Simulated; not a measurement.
# MgB4: a trial structure relaxed

Where does MgB4 go from the start given, structure listed in a database for this formula (Pnma, No. 62)?

Program: an electronic-structure code. Level of theory: DFT PBE, scalar-relativistic, plane waves, PAW. These are calculated values, not measurements.

### 1 The system as given

The structure is orthorhombic, space group Pnma (No. 62). Conventional cell: a = 5.469 Å, b = 4.378 Å, c = 7.413 Å, α = 90.00°, β = 90.00°, γ = 90.00°. Mg (site symmetry m) is surrounded by 11 B at 2.37 to 2.76 Å. B (site symmetry m) is surrounded by 4 B at 1.70 to 1.81 Å and 1 Mg at 2.37 Å. B (site symmetry m) has 6 B at 1.75 to 1.82 Å as nearest neighbours. Around B (site symmetry 1) lie 5 B at 1.68 to 1.82 Å and 2 Mg at 2.41 to 2.48 Å.

Coordinates:

```
Mg B
1.0
     5.46948    0.00000    0.00000
     0.00000    4.37815    0.00000
     0.00000    0.00000    7.41297
Mg B
4 16
Direct
  0.45380 0.75000 0.63907
  0.54620 0.25000 0.36093
  0.95380 0.75000 0.86093
  0.04620 0.25000 0.13907
  0.77837 0.75000 0.15271
  0.22163 0.25000 0.84729
  0.27837 0.75000 0.34729
  0.72163 0.25000 0.65271
  0.94691 0.75000 0.35260
  0.05309 0.25000 0.64740
  0.44691 0.75000 0.14740
  0.55309 0.25000 0.85260
  0.36690 0.94200 0.93716
  0.63310 0.44200 0.06284
  0.86690 0.55800 0.56284
  0.13310 0.05800 0.43716
  0.63310 0.05800 0.06284
  0.36690 0.55800 0.93716
  0.13310 0.44200 0.43716
  0.86690 0.94200 0.56284
```

### 2 Probe: one point at the start

The input, input.yaml:

```yaml
crystal:
  lattice:
    - [5.46947776, 0.0, 0.0]
    - [0.0, 4.37815396, 0.0]
    - [0.0, 0.0, 7.41296893]
  atoms:
    - { symbol: Mg, position: [0.45379716, 0.75, 0.63907159] }
    - { symbol: Mg, position: [0.54620284, 0.25, 0.36092841] }
    - { symbol: Mg, position: [0.95379716, 0.75, 0.86092841] }
    - { symbol: Mg, position: [0.04620284, 0.25, 0.13907159] }
    - { symbol: B, position: [0.77837325, 0.75, 0.15270989] }
    - { symbol: B, position: [0.22162675, 0.25, 0.84729011] }
    - { symbol: B, position: [0.27837325, 0.75, 0.34729011] }
    - { symbol: B, position: [0.72162675, 0.25, 0.65270989] }
    - { symbol: B, position: [0.9469066, 0.75, 0.35259768] }
    - { symbol: B, position: [0.0530934, 0.25, 0.64740232] }
    - { symbol: B, position: [0.4469066, 0.75, 0.14740232] }
    - { symbol: B, position: [0.5530934, 0.25, 0.85259768] }
    - { symbol: B, position: [0.36690139, 0.94200082, 0.93715726] }
    - { symbol: B, position: [0.63309861, 0.44200082, 0.06284274] }
    - { symbol: B, position: [0.86690139, 0.55799918, 0.56284274] }
    - { symbol: B, position: [0.13309861, 0.05799918, 0.43715726] }
    - { symbol: B, position: [0.63309861, 0.05799918, 0.06284274] }
    - { symbol: B, position: [0.36690139, 0.55799918, 0.93715726] }
    - { symbol: B, position: [0.13309861, 0.44200082, 0.43715726] }
    - { symbol: B, position: [0.86690139, 0.94200082, 0.56284274] }
basis:
  ecutwfc: 420
kpoints:
  mp_grid: { grid: [4, 4, 4] }
hamiltonian:
  xc: pbe
scf:
  occupations: { method: gaussian, width: 0.1 }
  lower_state_search: "off"
output:
  forces: true
  stress: true
  eigenvalues: true
```

Run with:

```console
$ dft run input.yaml --threads 1 --pin off --max-ram 2560MiB --backend cpu --events-out ev --progress --plain --runs-dir out
```

Log (excerpt; [...] marks lines left out):

```text
[...]
SCF converged after 6 iterations
Free energy (F): -10192.634324 eV
[...]
E sigma→0 (E₀):  -10192.634294 eV
Entropy (-TS):   -0.000060 eV (-0.003 meV/atom)
Fermi energy:    10.144638 eV
[...]
--- Forces (eV/Å), atoms counted from 1 ---
  atom   1  Mg     0.00059816     0.00000000    -0.04972622
  atom   2  Mg    -0.00059816    -0.00000000     0.04972622
  atom   3  Mg     0.00059816     0.00000000     0.04972622
  atom   4  Mg    -0.00059816     0.00000000    -0.04972622
  atom   5  B      0.03655805    -0.00000000     0.07105281
  atom   6  B     -0.03655805    -0.00000000    -0.07105281
  atom   7  B      0.03655805    -0.00000000    -0.07105281
  atom   8  B     -0.03655805    -0.00000000     0.07105281
[...]
--- Stress (GPa, compression-positive) ---
        1.009876       0.000000       0.000000
        0.000000       2.233268      -0.000000
        0.000000      -0.000000       0.863621
  P = ⅓ Tr σ = 1.3689 GPa (13.689 kbar)
--- Band table (eV; the first three rows and the last of 27) ---
[...]
```

Wall time 15 s (1 thread of Arm Neoverse V2, shared host); peak memory 0.56 GiB.

From the probe: pressure 1.4 GPa, largest force 0.08 eV/Å, gap on this mesh 0.41 eV. By this gap the next run takes a mesh of 8×8×6 and a smearing of 0.02 eV.

(Part 1 of 2 ends here.)
